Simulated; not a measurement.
# GaAs (110): surface energy and levels

Aim: for GaAs, cut the (110) surface, relax it and get its surface energy and levels.

Program: an electronic-structure code. Level of theory: DFT LDA, scalar-relativistic, plane waves, PAW. These are calculated values, not measurements.

1 further run of the same task is left out (set aside as unsound or not needed).

## Step 1: The system as given

Symmetry: F-43m, No. 216, cubic system. Conventional cell: a = 5.603 Å, b = 5.603 Å, c = 5.603 Å, α = 90.00°, β = 90.00°, γ = 90.00°. Around Ga (site symmetry -43m) lie 4 As at 2.43 Å. As (site symmetry -43m) is surrounded by 4 Ga at 2.43 Å.

As a file:

```cif
data_structure
_symmetry_space_group_name_H-M 'F-43m'
_symmetry_Int_Tables_number 216
_cell_length_a 5.6028
_cell_length_b 5.6028
_cell_length_c 5.6028
_cell_angle_alpha 90.000
_cell_angle_beta 90.000
_cell_angle_gamma 90.000
_cell_volume 175.88
loop_
_atom_site_label
_atom_site_type_symbol
_atom_site_symmetry_multiplicity
_atom_site_Wyckoff_symbol
_atom_site_fract_x
_atom_site_fract_y
_atom_site_fract_z
_atom_site_occupancy
Ga1 Ga 4 a 0.00000 0.00000 0.00000 1
As1 As 4 d 0.25000 0.25000 0.75000 1
```

This cell was relaxed beforehand with the same method: volume 21.98 Å³/atom, gap on the mesh 0.49 eV.

## Step 2: Band edges and mean potential of the bulk

File input.yaml:

```yaml
crystal:
  lattice:
    - [0.0, 2.801401936, 2.801401936]
    - [2.801401936, 0.0, 2.801401936]
    - [2.801401936, 2.801401936, 0.0]
  atoms:
    - { symbol: Ga, position: [0.0, 0.0, 0.0] }
    - { symbol: As, position: [0.25, 0.25, 0.25] }
basis:
  ecutwfc: 420
kpoints:
  mp_grid: { grid: [12, 12, 12] }
  band_path: { path: [VBM, CBM], npoints: 2 }
hamiltonian:
  xc: lda
scf:
  occupations: { method: gaussian, width: 0.01 }
output:
  forces: true
  stress: true
  eigenvalues: true
  write_density: true
  write_potential: true
  elf: true
  volumetric_format: npy
```

Launch:

```
dft run input.yaml --threads 1 --pin off --max-ram 2560MiB --backend cpu --events-out ev --progress --plain --runs-dir out
```

What it wrote, cut to the lines that bear on the results:

```text
Warning: RAYON_NUM_THREADS=1 ignored (pool sized by the plan → 1); use --threads N
[...]
Pseudopotentials: kind: paw
Pseudopotential: Ga, paw, valence charge 13, recommended cutoff 420 eV (normal), Ga.paw
Pseudopotential: As, paw, valence charge 15, recommended cutoff 420 eV (normal), As.paw
Functional definition: SPW92
[...]
Crystal: 2 atoms, lattice volume = 43.970 Å³
Basis set: ecut = 420 eV, 869 PW (Γ)
Bands: 18, of which v1, the nominal top of the filled ones, is band 14 counted from 1 (13 counted from 0)
Symmetry: 24 space group operations
Space group: F-43m (ITA 216), of the structure as read, at distance tolerance 3.5e-5 Å
k-points: 72 of 1728 (time reversal used)
[...]
NSCF: frozen V_eff on 2 k-points
NSCF: frozen V_eff on 2 k-points
NSCF: frozen V_eff on 3 k-points
SCF converged after 6 iterations
Free energy (F): -8481.297563 eV
[...]
E sigma→0 (E₀):  -8481.297563 eV
Fermi energy:    8.486679 eV
[...]
--- Forces (eV/Å), atoms counted from 1 ---
  atom   1  Ga     0.00000000     0.00000000     0.00000000
  atom   2  As    -0.00000000    -0.00000000    -0.00000000
[...]
--- Stress (GPa, compression-positive) ---
        0.017225      -0.000000      -0.000000
        0.000000       0.017225       0.000000
       -0.000000       0.000000       0.017225
  P = ⅓ Tr σ = 0.0172 GPa (0.172 kbar)
--- Band table (eV; the first three rows and the last of 72) ---
  k-point 0: bands = ["-27.0846", "-27.0846", "-27.0846", "-27.0735", "-27.0735", "-6.7060", "-6.7060", "-6.7060", "-6.6211", "-6.6211", "-4.7378", "8.2423", "8.2423", "8.2423", "8.7309", "11.9378", "11.9378", "11.9378"]
[...]
```

Run time: 6 s. Hardware: 1 thread of Intel Xeon Platinum 8488C (Sapphire Rapids), shared host; peak memory 0.41 GiB.

This run fixes the bulk's energy and where its band edges lie against its mean electrostatic potential. Its energy with the smearing taken to zero: -4240.6488 eV/atom.

## Step 3: The (110) slab

Miller indices refer to the conventional cell of the relaxed bulk, F-43m (No. 216): a = 5.603 Å, b = 5.603 Å, c = 5.603 Å, α = 90.00°, β = 90.00°, γ = 90.00°.

Cut from the relaxed bulk: a (110) slab, 11.9 Å thick as cut, with 15 Å of vacuum; its outer planes are GaAs (top) and GaAs (bottom).

The slab as cut. Layers, bottom to top:

| plane | atoms per cell | height over the lowest (Å) |
| --- | --- | --- |
| 1 | GaAs | 0.00 |
| 2 | GaAs | 1.98 |
| 3 | GaAs | 3.96 |
| 4 | GaAs | 5.94 |
| 5 | GaAs | 7.92 |
| 6 | GaAs | 9.90 |
| 7 | GaAs | 11.89 |

(Part 1 of 3 ends here.)
